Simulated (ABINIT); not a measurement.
Wanted: the native input for an ABINIT 10.8.3 (patched build) run.

```yaml
Task: equation of state
Functional: PBE
Potentials_or_basis: JTH PAW PBE v2.0
Cutoff: 626 eV
k_mesh: 6 × 6 × 6
Occupations: fermi-dirac, width 0.05 eV
Spin: collinear spin, ferromagnetic start
Starting_moments: "[7.0, 0.0] μB"
Fine-grid_cutoff: 1224.51 eV
```

The system is GdO.

```xyz
2
Lattice="0.0000 2.7000 2.7000 2.7000 0.0000 2.7000 2.7000 2.7000 0.0000" Properties=species:S:1:pos:R:3 pbc="T T T"
Gd    0.0000    0.0000    0.0000
O     4.0500    4.0500    4.0500
```

One way to write it, as run:

run.abi

```
# Datasets: one volume each
ndtset 7
getwfk -1
scalecart1 3*0.9795861087
scalecart2 3*0.9864848297
scalecart3 3*0.9932883884
scalecart4 3*1.0000000000
scalecart5 3*1.0066227096
scalecart6 3*1.0131594038
scalecart7 3*1.0196128224

# Pseudopotentials
pp_dirpath "./"
pseudos "Gd.GGA_PBE-JTH.xml, O.GGA_PBE-JTH.xml"

# Structure
acell 3*1.0 Angstrom
rprim
     0.0000000000     2.7000000000     2.7000000000
     2.7000000000     0.0000000000     2.7000000000
     2.7000000000     2.7000000000     0.0000000000
ntypat 2
znucl 64 8
natom 2
typat 1 2
xred
     0.0000000000     0.0000000000     0.0000000000
     0.7500000000     0.7500000000     0.7500000000

# Plane-wave basis
ecut 23.0
pawecutdg 45.0
pawxcdev 0

# k points
kptopt 1
ngkpt 6 6 6
nshiftk 1
shiftk 0.0 0.0 0.0

# Exchange and correlation
ixc 11

# Bands and occupations
nband 21
occopt 3
tsmear 0.00183747

# Spin
nsppol 2
spinat
     0.0000000000     0.0000000000     7.0000000000
     0.0000000000     0.0000000000     0.0000000000

# SCF cycle
nstep 100
tolvrs 1.0e-9

# Output
iomode 3
prtwf 1
prtden 0
prteig 0
prtebands 0
prtvol 2
```

Potentials or basis: JTH PAW PBE v2.0.

Run with:

```sh
$ abinit run.abi > log 2>&1
```

Results of the run:

```yaml
Equilibrium_volume: 18.71 Å³/atom
Bulk_modulus: 90 GPa
Pressure_derivative_of_the_bulk_modulus: "4.5 (rough: it moves with the points fitted)"
```

Caveat: pressures at fixed basis lie under the slope of the energies; without U or exact exchange the f levels are misplaced, which can close gaps and shift moments and volumes.

It took 14 min on 1 thread of Arm Neoverse V1 (shared host), peak memory 0.22 GiB.
